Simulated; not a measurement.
# Zn3Ga2N: what a guessed cell relaxes into, part 2 of 3

Where does this trial cell of Zn3Ga2N go when cell and atoms are let free?

DFT PBE, scalar-relativistic, plane waves, PAW.

**4. Rough relaxation on the coarse mesh**

The input, input.yaml:

```yaml
crystal:
  lattice:
    - [2.57874007, 1.48883627, 3.77001472]
    - [-2.57874007, 1.48883627, 3.77001472]
    - [0.0, -2.97767254, 3.77001472]
  atoms:
    - { symbol: Zn, position: [0.5, 0.0, 0.0] }
    - { symbol: Zn, position: [0.0, 0.5, 0.0] }
    - { symbol: Zn, position: [0.0, 0.0, 0.5] }
    - { symbol: Ga, position: [0.37115148, 0.37115148, 0.37115148] }
    - { symbol: Ga, position: [0.62884852, 0.62884852, 0.62884852] }
    - { symbol: "N", position: [0.0, 0.0, 0.0] }
basis:
  ecutwfc: 420
kpoints:
  mp_grid: { grid: [6, 6, 6] }
hamiltonian:
  xc: pbe
scf:
  occupations: { method: gaussian, width: 0.1 }
  lower_state_search: "off"
output:
  forces: true
  stress: true
  eigenvalues: true
relax:
  adjacent_minimum: "off"
  f_tol: 0.04
  max_steps: 70
  cell: { stress_tol: 0.4 }
```

Launch:

```bash
$ dft run input.yaml --threads 1 --pin off --max-ram 2560MiB --backend cpu --events-out ev --progress --plain --runs-dir out
```

The log of the run:

```text
Warning: RAYON_NUM_THREADS=1 ignored (pool sized by the plan → 1); use --threads N
Engine: dft, x86_64-unknown-linux-gnu
Pseudopotentials: kind: paw
Pseudopotential: Zn, paw, valence charge 12, recommended cutoff 420 eV (normal), Zn.paw
Pseudopotential: Ga, paw, valence charge 13, recommended cutoff 420 eV (normal), Ga.paw
Pseudopotential: N, paw, valence charge 5, recommended cutoff 420 eV (normal), N.paw
Functional definition: PBE
  parameter kappa = 0.804
  parameter beta = 0.06672455060314922
  exchange = pbe_x(kappa = kappa, mu = beta*pi^2/3)
  correlation = pbe_c(beta = beta)
Crystal: 6 atoms, lattice volume = 86.846 Å³
Basis set: ecut = 420 eV, 1669 PW (Γ), exchange–correlation on 72×72×72 points (8 copies of the dense FFT grid, shifted against one another)
Bands: 41, of which v1, the nominal top of the filled ones, is band 34 counted from 1 (33 counted from 0)
Symmetry: 12 space group operations
Space group: R-3m (ITA 166), of the structure as read, at distance tolerance 4.4e-5 Å
k-points: 32 of 216
Non-local potential: Zn, projectors of the file, l = 0: 2, l = 1: 2, l = 2: 3, l = 3: 1
Non-local potential: Ga, projectors of the file, l = 0: 2, l = 1: 2, l = 2: 3, l = 3: 1
Non-local potential: N, projectors of the file, l = 0: 2, l = 1: 2, l = 2: 1
PAW form: soft (Blöchl's): semilocal exchange-correlation on the pseudo side does not see the compensation charge
PAW one-centre angular grid: Zn, 590 points (default); XC on 64 Gauss nodes
PAW one-centre angular grid: Ga, 590 points (default); XC on 64 Gauss nodes
PAW one-centre angular grid: N, 110 points (default); XC on 64 Gauss nodes
Initial density: superposition of atomic densities (neutral atoms: chi_scale 0, normalization atom), corrected by the library's trained network
Initial wavefunctions: pseudopotential atomic-orbital guess
Functional: x = pbe(κ = 0.804, μ = 0.2195149727645171), c = pbe(β = 0.06672455060314922)
SCF iter   1: F=—  HF=-17904.111663 eV  |F-HF|=—  |Δ(HF+E_count)|=         —  Δρ=3.28e-3  dr2=6.22e-3  ethr=1.77e-3  ⟨swp⟩=6.3  Hψ=5426  notcnv=0
preconditioner: auto → Kerker (q_TF=auto, 2.613 Å⁻¹)  [metal: Δε(μ)=0.023 eV  Ē_g=12.568 eV  σ=0.100 eV  W_gap=0.13  n_scr=20 (ndim 8)  ℏωp=32.6 eV  f_vac=0.000  D(μ)=2.19/eV (n_scr^D=14)]
SCF iter   2: F=—  HF=-17904.109859 eV  |F-HF|=—  |Δ(HF+E_count)|=   1.80e-3  Δρ=1.69e-3  dr2=1.97e-3  ethr=9.29e-6  ⟨swp⟩=2.6  Hψ=2538  notcnv=0
SCF iter   3: F=—  HF=-17904.109610 eV  |F-HF|=—  |Δ(HF+E_count)|=   2.49e-4  Δρ=7.85e-4  dr2=5.76e-4  ethr=2.94e-6  ⟨swp⟩=2.1  Hψ=2293  notcnv=0
SCF iter   4: F=—  HF=-17904.109357 eV  |F-HF|=—  |Δ(HF+E_count)|=   2.53e-4  Δρ=2.67e-4  dr2=5.50e-5  ethr=8.59e-7  ⟨swp⟩=2.0  Hψ=2320  notcnv=0
SCF iter   5: F=—  HF=-17904.109363 eV  |F-HF|=—  |Δ(HF+E_count)|=   6.17e-6  Δρ=8.43e-5  dr2=5.36e-6  ethr=8.20e-8  ⟨swp⟩=2.0  Hψ=2329  notcnv=0
SCF iter   6: F=—  HF=-17904.109363 eV  |F-HF|=—  |Δ(HF+E_count)|=   6.40e-8  Δρ=4.79e-5  dr2=1.17e-6  ethr=8.00e-9  ⟨swp⟩=2.0  Hψ=2331  notcnv=0
SCF iter   7: F=—  HF=-17904.109362 eV  |F-HF|=—  |Δ(HF+E_count)|=   8.00e-7  Δρ=1.45e-5  dr2=1.11e-7  ethr=1.74e-9  ⟨swp⟩=2.0  Hψ=2301  notcnv=0
SCF iter   8: F=-17904.109362 eV  HF=-17904.109362 eV  |F-HF|=6.40e-10  |Δ(HF+E_count)|=   9.09e-9  Δρ=3.11e-6  dr2=6.49e-9  ethr=1.49e-10  ⟨swp⟩=8.3  Hψ=5781  notcnv=0
SCF 1 converged in 8 iterations: F = -17904.109362 eV  dr2 = 6.49e-9
relax step   1: F+E_penalty+E_count = -17904.10936245 eV  Δ(F+E_penalty+E_count) = +0.000e0 eV  max|allowed force component| = 4.242e-1 eV/Å  Δτ_max = 0.0000 Å  P = +1.553 GPa  Ω = 86.846 Å³  (8 SCF iters, dr2 threshold 1.00e-7 eV, accepted)
Crystal: 6 atoms, lattice volume = 87.608 Å³
Basis set: ecut = 420 eV, 1705 PW (Γ), exchange–correlation on 72×72×72 points (8 copies of the dense FFT grid, shifted against one another)
Initial density: handed on by an earlier stage of this run
Initial wavefunctions: those handed on with the density
iter 1 solved again at ethr=3.13e-5 eV; its pass at ethr=3.10e-3 eV (dr2=2.09e-2 eV) is discarded
SCF iter   1: F=—  HF=-17904.301486 eV  |F-HF|=—  |Δ(HF+E_count)|=         —  Δρ=5.83e-3  dr2=2.10e-2  ethr=3.13e-5  ⟨swp⟩=1.4  Hψ=7743  notcnv=0
preconditioner: auto → Kerker (q_TF=auto, 2.609 Å⁻¹)  [metal: Δε(μ)=0.054 eV  Ē_g=12.550 eV  σ=0.100 eV  W_gap=0.28  n_scr=20 (ndim 8)  ℏωp=32.5 eV  f_vac=0.000  D(μ)=1.24/eV (n_scr^D=6)]
SCF iter   2: F=—  HF=-17904.299748 eV  |F-HF|=—  |Δ(HF+E_count)|=   1.74e-3  Δρ=3.36e-3  dr2=8.20e-3  ethr=3.13e-5  ⟨swp⟩=1.0  Hψ=1312  notcnv=0
SCF iter   3: F=—  HF=-17904.299038 eV  |F-HF|=—  |Δ(HF+E_count)|=   7.10e-4  Δρ=9.27e-4  dr2=6.77e-4  ethr=1.22e-5  ⟨swp⟩=2.4  Hψ=2033  notcnv=0
SCF iter   4: F=—  HF=-17904.298768 eV  |F-HF|=—  |Δ(HF+E_count)|=   2.70e-4  Δρ=5.02e-4  dr2=2.65e-4  ethr=1.01e-6  ⟨swp⟩=2.0  Hψ=1991  notcnv=0
SCF iter   5: F=—  HF=-17904.298726 eV  |F-HF|=—  |Δ(HF+E_count)|=   4.18e-5  Δρ=1.15e-4  dr2=2.29e-5  ethr=3.96e-7  ⟨swp⟩=2.9  Hψ=2064  notcnv=0
SCF iter   6: F=—  HF=-17904.298721 eV  |F-HF|=—  |Δ(HF+E_count)|=   5.38e-6  Δρ=3.58e-5  dr2=2.19e-6  ethr=3.42e-8  ⟨swp⟩=3.0  Hψ=2428  notcnv=0
SCF iter   7: F=-17904.298720 eV  HF=-17904.298720 eV  |F-HF|=9.95e-8  |Δ(HF+E_count)|=   4.85e-7  Δρ=1.06e-5  dr2=9.85e-8  ethr=8.96e-10  ⟨swp⟩=7.5  Hψ=6747  notcnv=0
SCF 2 converged in 7 iterations: F = -17904.298720 eV  dr2 = 9.85e-8
relax step   2: F+E_penalty+E_count = -17904.29872031 eV  Δ(F+E_penalty+E_count) = -1.894e-1 eV  max|allowed force component| = 6.129e-2 eV/Å  Δτ_max = 0.0939 Å  P = +0.507 GPa  Ω = 87.608 Å³  energy of the carried Pulay correction = -8.441e-4 eV  (7 SCF iters, dr2 threshold 6.00e-7 eV, accepted)
Crystal: 6 atoms, lattice volume = 88.425 Å³
Basis set: ecut = 420 eV, 1685 PW (Γ), exchange–correlation on 72×72×72 points (8 copies of the dense FFT grid, shifted against one another)
iter 1 solved again at ethr=7.54e-5 eV; its pass at ethr=3.10e-3 eV (dr2=5.05e-2 eV) is discarded
SCF iter   1: F=—  HF=-17904.422097 eV  |F-HF|=—  |Δ(HF+E_count)|=         —  Δρ=7.34e-3  dr2=5.01e-2  ethr=7.54e-5  ⟨swp⟩=2.0  Hψ=9054  notcnv=0
preconditioner: auto → Kerker (q_TF=auto, 2.605 Å⁻¹)  [metal: Δε(μ)=0.011 eV  Ē_g=12.548 eV  σ=0.100 eV  W_gap=0.06  n_scr=20 (ndim 8)  ℏωp=32.3 eV  f_vac=0.000  D(μ)=3.17/eV (n_scr^D=20)]
SCF iter   2: F=—  HF=-17904.415874 eV  |F-HF|=—  |Δ(HF+E_count)|=   6.22e-3  Δρ=4.19e-3  dr2=1.79e-2  ethr=7.47e-5  ⟨swp⟩=1.0  Hψ=1312  notcnv=0
SCF iter   3: F=—  HF=-17904.413749 eV  |F-HF|=—  |Δ(HF+E_count)|=   2.12e-3  Δρ=1.27e-3  dr2=1.44e-3  ethr=2.67e-5  ⟨swp⟩=2.0  Hψ=2073  notcnv=0
SCF iter   4: F=—  HF=-17904.413373 eV  |F-HF|=—  |Δ(HF+E_count)|=   3.77e-4  Δρ=7.38e-4  dr2=5.72e-4  ethr=2.16e-6  ⟨swp⟩=2.0  Hψ=2372  notcnv=0
SCF iter   5: F=—  HF=-17904.413287 eV  |F-HF|=—  |Δ(HF+E_count)|=   8.52e-5  Δρ=2.90e-4  dr2=9.94e-5  ethr=8.54e-7  ⟨swp⟩=2.0  Hψ=2380  notcnv=0
SCF iter   6: F=—  HF=-17904.413265 eV  |F-HF|=—  |Δ(HF+E_count)|=   2.25e-5  Δρ=2.24e-4  dr2=4.26e-5  ethr=1.48e-7  ⟨swp⟩=2.0  Hψ=2222  notcnv=0
SCF iter   7: F=—  HF=-17904.413256 eV  |F-HF|=—  |Δ(HF+E_count)|=   8.45e-6  Δρ=6.09e-5  dr2=2.92e-6  ethr=6.35e-8  ⟨swp⟩=2.0  Hψ=2043  notcnv=0
SCF iter   8: F=-17904.413256 eV  HF=-17904.413256 eV  |F-HF|=7.92e-8  |Δ(HF+E_count)|=   5.51e-7  Δρ=9.90e-6  dr2=1.29e-7  ethr=8.96e-10  ⟨swp⟩=9.2  Hψ=7627  notcnv=0
SCF 3 converged in 8 iterations: F = -17904.413256 eV  dr2 = 1.29e-7
relax step   3: F+E_penalty+E_count = -17904.41325579 eV  Δ(F+E_penalty+E_count) = -1.145e-1 eV  max|allowed force component| = 5.993e-1 eV/Å  Δτ_max = 0.0361 Å  P = -0.288 GPa  Ω = 88.425 Å³  energy of the carried Pulay correction = -1.741e-3 eV  (8 SCF iters, dr2 threshold 6.00e-7 eV, accepted)
[... 13 lines left out ...]
relax step   4: F+E_penalty+E_count = -17904.55993714 eV  Δ(F+E_penalty+E_count) = -1.467e-1 eV  max|allowed force component| = 1.199e-1 eV/Å  Δτ_max = 0.0713 Å  P = -0.125 GPa  Ω = 88.559 Å³  energy of the carried Pulay correction = -1.887e-3 eV  (8 SCF iters, dr2 threshold 6.00e-7 eV, accepted)
[... 12 lines left out ...]
relax step   5: F+E_penalty+E_count = -17904.54741997 eV  Δ(F+E_penalty+E_count) = +1.252e-2 eV  max|allowed force component| = 6.587e-2 eV/Å  Δτ_max = 0.0166 Å  P = +1.157 GPa  Ω = 88.026 Å³  energy of the carried Pulay correction = -1.304e-3 eV  (8 SCF iters, dr2 threshold 6.00e-7 eV, rejected (line search))
[... 15 lines left out ...]
relax step   6: F+E_penalty+E_count = -17904.56280501 eV  Δ(F+E_penalty+E_count) = -2.868e-3 eV  max|allowed force component| = 1.317e-1 eV/Å  Δτ_max = 0.0226 Å  P = -0.322 GPa  Ω = 89.019 Å³  energy of the carried Pulay correction = -2.388e-3 eV  (10 SCF iters, accepted)
[... 11 lines left out ...]
relax step   7: F+E_penalty+E_count = -17904.56467008 eV  Δ(F+E_penalty+E_count) = -1.865e-3 eV  max|allowed force component| = 1.564e-2 eV/Å  Δτ_max = 0.0101 Å  P = +0.025 GPa  Ω = 88.656 Å³  energy of the carried Pulay correction = -1.993e-3 eV  (6 SCF iters, dr2 threshold 6.00e-7 eV, accepted)
[... 12 lines left out ...]
relax step   8: F+E_penalty+E_count = -17904.58524340 eV  Δ(F+E_penalty+E_count) = -2.057e-2 eV  max|allowed force component| = 1.367e-2 eV/Å  Δτ_max = 0.0000 Å  P = +0.332 GPa  Ω = 88.656 Å³  stress off target by 4.81e-1 GPa  SCF on the basis re-selected at this cell (its energy is not comparable with the rows above)  (7 SCF iters)
[... 12 lines left out ...]
relax step   9: F+E_penalty+E_count = -17904.58514571 eV  Δ(F+E_penalty+E_count) = +9.768e-5 eV  max|allowed force component| = 3.363e-2 eV/Å  Δτ_max = 0.0010 Å  P = -0.183 GPa  Ω = 89.408 Å³  energy of the carried Pulay correction = -9.343e-4 eV  (6 SCF iters, dr2 threshold 5.79e-7 eV, accepted)
iter 1 solved again at ethr=1.99e-7 eV; its pass at ethr=3.10e-3 eV (dr2=1.33e-4 eV) is discarded
SCF iter   1: F=—  HF=-17904.585899 eV  |F-HF|=—  |Δ(HF+E_count)|=         —  Δρ=2.22e-4  dr2=1.13e-6  ethr=1.99e-7  ⟨swp⟩=2.7  Hψ=8294  notcnv=0
preconditioner: auto → Kerker (q_TF=auto, 2.600 Å⁻¹)  [metal: Δε(μ)=0.051 eV  Ē_g=12.570 eV  σ=0.100 eV  W_gap=0.27  n_scr=20 (ndim 8)  ℏωp=32.1 eV  f_vac=0.000  D(μ)=2.23/eV (n_scr^D=14)]
SCF iter   2: F=—  HF=-17904.586100 eV  |F-HF|=—  |Δ(HF+E_count)|=   2.01e-4  Δρ=1.15e-4  dr2=4.88e-7  ethr=1.69e-9  ⟨swp⟩=2.1  Hψ=2292  notcnv=0
SCF iter   3: F=—  HF=-17904.586151 eV  |F-HF|=—  |Δ(HF+E_count)|=   5.15e-5  Δρ=2.19e-5  dr2=1.68e-8  ethr=7.29e-10  ⟨swp⟩=2.0  Hψ=1835  notcnv=0
iter 4 did not close the SCF: its close was put off for the readings that it lacked (scf_convergence_deferred on its scf_iter line)
SCF iter   4: F=-17904.586153 eV  HF=-17904.586153 eV  |F-HF|=1.52e-8  |Δ(HF+E_count)|=   1.83e-6  Δρ=2.73e-6  dr2=3.15e-9  ethr=2.51e-11  ⟨swp⟩=2.0  Hψ=2389  notcnv=0
iter 5 did not close the SCF: its close was put off for the readings that it lacked (scf_convergence_deferred on its scf_iter line)
SCF iter   5: F=-17904.586153 eV  HF=-17904.586153 eV  |F-HF|=4.22e-10  |Δ(HF+E_count)|=   1.74e-8  Δρ=6.34e-7  dr2=1.69e-10  ethr=4.69e-12  ⟨swp⟩=2.2  Hψ=2178  notcnv=0
SCF iter   6: F=-17904.586153 eV  HF=-17904.586153 eV  |F-HF|=8.37e-11  |Δ(HF+E_count)|=  3.49e-10  Δρ=3.82e-7  dr2=6.37e-11  ethr=1.00e-12  ⟨swp⟩=2.6  Hψ=4715  notcnv=0
SCF 10 converged in 6 iterations: F = -17904.586153 eV  dr2 = 6.37e-11
relax step  10: F+E_penalty+E_count = -17904.58615332 eV  Δ(F+E_penalty+E_count) = -1.008e-3 eV  max|allowed force component| = 3.354e-2 eV/Å  Δτ_max = 0.0000 Å  P = -0.186 GPa  Ω = 89.408 Å³  stress off target by 2.12e-1 GPa  SCF on the basis re-selected at this cell (its energy is not comparable with the rows above)  (6 SCF iters)
basis re-selected at this cell: Δ(F+E_penalty+E_count) = -1.008e-3 eV, ΔP = -0.003 GPa vs the last step (what re-selecting the basis moved, of the pressure what is left beyond the Pulay correction that the steps carried, after the strain that the cell walked since its last selection, with what the two solves' SCF thresholds leave and, on support functions, any second-order correction that the steps lacked; it is no measure of the basis error at this ecutwfc). This SCF's stress stands 2.12e-1 GPa from its target on what of the cell is left free (relax.cell.stress_tol is 4.00e-1 GPa) and its largest allowed force component is 3.35e-2 eV/Å (relax.f_tol is 4.00e-2 eV/Å): within both
SCF converged after 6 iterations
Free energy (F): -17904.586153 eV
Harris-Foulkes:  -17904.586153 eV  (|F-HF|=8.37e-11)
Internal energy: -17904.574986 eV  (E = F + TS)
E sigma→0 (E₀):  -17904.580569 eV
Entropy (-TS):   -0.011168 eV (-1.861 meV/atom)
Fermi energy:    10.400497 eV
--- Per-component energies (eV) ---
  E_band       = 88.516465
  E_kinetic    = 746.954443
  E_local      = -8376.051180  (includes V_loc(G=0)·N_el)
  E_nonlocal   = 2730.868532
  E_hartree    = 3675.426695
  E_xc         = -609.211543
  E_vxc        = -347.042698  (∫ρ·V_xc dr)
  E_paw        = -9579.158771  (= ΣΔE_a)
  E_vpaw       = -2017.065312  (= ΣTr[D̂ρ^β])
  E_aug_tail   = -0.001128  (compensation charges beyond the density's cutoff)
  E_ewald      = -6493.402034
  E_smearing   = -0.011168  (= −TS)
  E_closure    = 0.000000  (closes the sum)
  Σ components = -17904.586153   (vs F -17904.586153, Δ=0.00e0)
--- Forces (eV/Å), atoms counted from 1 ---
  atom   1  Zn     0.00000000     0.00000000     0.00000000
  atom   2  Zn     0.00000000    -0.00000000     0.00000000
  atom   3  Zn     0.00000000     0.00000000    -0.00000000
  atom   4  Ga     0.00000000     0.00000000    -0.03353531
  atom   5  Ga    -0.00000000     0.00000000     0.03353531
  atom   6  N      0.00000000     0.00000000     0.00000000
  max |Σ_I F_I| component: 3.42e-29 eV/Å
--- Stress (GPa, compression-positive) ---
       -0.211691      -0.000000      -0.000000
       -0.000000      -0.211691      -0.000000
       -0.000000      -0.000000      -0.135107
  P = ⅓ Tr σ = -0.1862 GPa (-1.862 kbar)
--- Band table (eV; the first three rows and the last of 32) ---
  k-point 0: bands = ["-4.9110", "-4.7695", "-4.7695", "-4.6809", "-4.6809", "-4.6212", "-4.6212", "-4.5456", "-4.5456", "-4.4329", "-3.9114", "0.5486", "2.4947", "2.7071", "2.7071", "2.8648", "2.8853", "2.8853", "3.2273", "3.2273", "3.3207", "3.3837", "3.3837", "3.4551", "3.4551", "3.5987", "4.2432", "5.3820", "6.6327", "6.6327", "7.8285", "9.0803", "9.0803", "9.2964", "11.1750", "11.1750", "13.1480", "14.1236", "14.1236", "14.2641", "14.4740"]
  k-point 1: bands = ["-4.9093", "-4.7727", "-4.7661", "-4.6853", "-4.6767", "-4.6277", "-4.6162", "-4.5461", "-4.5435", "-4.4353", "-3.8387", "0.6435", "2.5202", "2.6952", "2.7555", "2.8530", "2.8961", "2.9078", "3.1903", "3.2097", "3.2999", "3.3022", "3.3814", "3.3836", "3.4427", "3.5459", "3.9071", "5.2600", "6.5333", "6.7292", "7.5875", "8.9280", "9.2914", "10.0499", "10.8319", "12.0393", "12.4797", "13.1506", "13.6590", "14.6273", "15.7678"]
  k-point 2: bands = ["-4.9057", "-4.7786", "-4.7592", "-4.6927", "-4.6691", "-4.6402", "-4.6078", "-4.5465", "-4.5395", "-4.4399", "-3.6834", "0.8882", "2.4209", "2.7116", "2.8134", "2.8810", "2.9476", "2.9697", "3.0501", "3.1100", "3.1572", "3.2460", "3.2505", "3.3535", "3.3643", "3.3811", "3.4941", "5.0911", "6.3546", "6.9454", "7.6854", "8.8411", "9.5888", "10.4553", "10.5434", "11.9123", "12.4947", "12.7057", "14.9970", "15.3678", "16.2310"]
  k-point 31: bands = ["-4.9053", "-4.7451", "-4.7451", "-4.6741", "-4.6741", "-4.6395", "-4.6395", "-4.5409", "-4.5409", "-4.4720", "-3.2027", "1.8487", "2.0033", "2.6637", "2.6637", "2.6972", "2.8493", "2.8493", "3.1524", "3.1524", "3.2428", "3.3150", "3.3150", "3.3590", "3.3590", "3.4818", "3.5923", "3.8622", "5.5702", "6.6878", "6.6878", "7.0168", "7.0168", "10.7824", "12.5101", "13.0632", "13.0632", "16.5819", "16.5819", "17.5694", "17.6864"]
--- Relaxed structure (8 steps of the walk, 7 accepted, 2 SCFs on fresh bases) ---
  F+E_penalty+E_count = -17904.58615332 eV   max|allowed force component| = 3.354e-2 eV/Å   (the final SCF, on the basis selected at the relaxed cell)
  cell:  # Å, volume = 89.4084 Å³
    - [2.8225215082271418, 1.6295835525684488, 3.239763817372108]
    - [-2.8225215082271418, 1.6295835525684488, 3.239763817372108]
    - [-3.587567600637434e-33, -3.2591671051368976, 3.239763817372108]
  atoms:
    - { symbol: Zn, position: [0.5, 2.7755575615628914e-17, 0.0] }
    - { symbol: Zn, position: [2.7755575615628914e-17, 0.5, 0.0] }
    - { symbol: Zn, position: [0.0, 0.0, 0.5] }
    - { symbol: Ga, position: [0.37514428570022723, 0.37514428570022723, 0.37514428570022723] }
    - { symbol: Ga, position: [0.6248557142997727, 0.6248557142997727, 0.6248557142997727] }
    - { symbol: N, position: [3.5788437722709566e-19, 3.578843772270955e-19, 3.5788437722709566e-19] }
```

Wall time 50 s (1 thread of Intel Xeon 6975P-C (Granite Rapids), shared host); peak memory 0.48 GiB.

The steps of the relaxation:

```csv
step,energy from step 1 (eV/cell),largest force component (eV/Å),pressure (GPa),volume (Å³)
1,0.0000,0.4242,1.55,86.85
2,-0.1894,0.0613,0.51,87.61
3,-0.3039,0.5993,-0.29,88.42
4,-0.4506,0.1199,-0.13,88.56
5,-0.4381,0.0659,1.16,88.03
6,-0.4534,0.1317,-0.32,89.02
7,-0.4553,0.0156,0.02,88.66
8,-0.4759,0.0137,0.33,88.66
9,-0.4758,0.0336,-0.18,89.41
10,-0.4768,0.0335,-0.19,89.41
```

Step 1 is the start. Steps 8, 10 each repeat the geometry before them on a plane-wave basis chosen anew, so the energy can jump there without any move. Step 5 was tried and not accepted.

Lengths and angles in the start's conventional setting:

|  | before | after | change |
| --- | --- | --- | --- |
| a (Å) | 5.157 | 5.645 | +9.5 % |
| b (Å) | 5.157 | 5.645 | +9.5 % |
| c (Å) | 11.310 | 9.719 | -14.1 % |
| volume (Å³/atom) | 14.47 | 14.90 | +3.0 % |
| shortest distance (Å) | 2.402 | 2.298 | -4.3 % |
| space group (0.01 Å) | R-3m | R-3m | same |

The run keeps the 12 symmetry operations of the start, so it could not have lowered the symmetry.

**5. Spin check on a coarse mesh**

The input, input.yaml:

```yaml
crystal:
  lattice:
    - [2.8225215082, 1.6295835526, 3.2397638174]
    - [-2.8225215082, 1.6295835526, 3.2397638174]
    - [0.0, -3.2591671051, 3.2397638174]
  atoms:
    - { symbol: Zn, position: [0.5, 0.0, 0.0] }
    - { symbol: Zn, position: [0.0, 0.5, 0.0] }
    - { symbol: Zn, position: [0.0, 0.0, 0.5] }
    - { symbol: Ga, position: [0.3751442857, 0.3751442857, 0.3751442857] }
    - { symbol: Ga, position: [0.6248557143, 0.6248557143, 0.6248557143] }
    - { symbol: "N", position: [0.0, 0.0, 0.0], spin: 1.0 }
basis:
  ecutwfc: 420
kpoints:
  mp_grid: { grid: [6, 6, 6] }
hamiltonian:
  xc: pbe
scf:
  occupations: { method: gaussian, width: 0.1 }
  lower_state_search: "off"
output:
  forces: true
  stress: true
  eigenvalues: true
  populations: true
magnetization:
  spin_polarized: true
```

Launch:

```bash
$ dft run input.yaml --threads 1 --pin off --max-ram 2560MiB --backend cpu --events-out ev --progress --plain --runs-dir out
```

The log of the run, cut to the lines that bear on the results:

```text
[...]
SCF converged after 18 iterations
Magnetization: 0.0000 μB (33.5000 up, 33.5000 down)
Absolute magnetization: 0.0000 μB (∫|ρ↑−ρ↓|, with the PAW one-centre terms)
Spin contamination: 0.0000 ħ² per cell (⟨S²⟩ above its minimum at these occupations)
[...]
       -0.000000       0.000000      -0.135167
  P = ⅓ Tr σ = -0.1862 GPa (-1.862 kbar)
--- Band table (eV; the first three rows and the last of 64) ---
[...]
--- Löwdin populations: 6 sites ---
  site symbol       q [e]    m [muB]
     0     Zn     10.7230     0.0000
     1     Zn     10.7230     0.0000
     2     Zn     10.7230     0.0000
     3     Ga     13.9890     0.0000
     4     Ga     13.9890     0.0000
     5      N      6.3050    -0.0000
  spilling = 0.008180 (of n_electrons = 67.000000)
```

Run time: 17 s. Hardware: 1 thread of Intel Xeon 6975P-C (Granite Rapids), shared host; peak memory 0.52 GiB.

Site by site:

```tsv
atom	Löwdin electrons
Zn1	10.72
Zn2	10.72
Zn3	10.72
Ga4	13.99
Ga5	13.99
N6	6.31
```

The Löwdin counts miss 0.55 of the 67 electrons, which the atomic orbitals do not span, so they are no charges.

The same cell is solved with trial moments on N. The largest site moment that stays is 0.00 μB and the cell's total 0.00 μB. The workflow keeps spin only above 0.25 μB on a site, so the next run goes without spin.

[end of part 2 of 3]
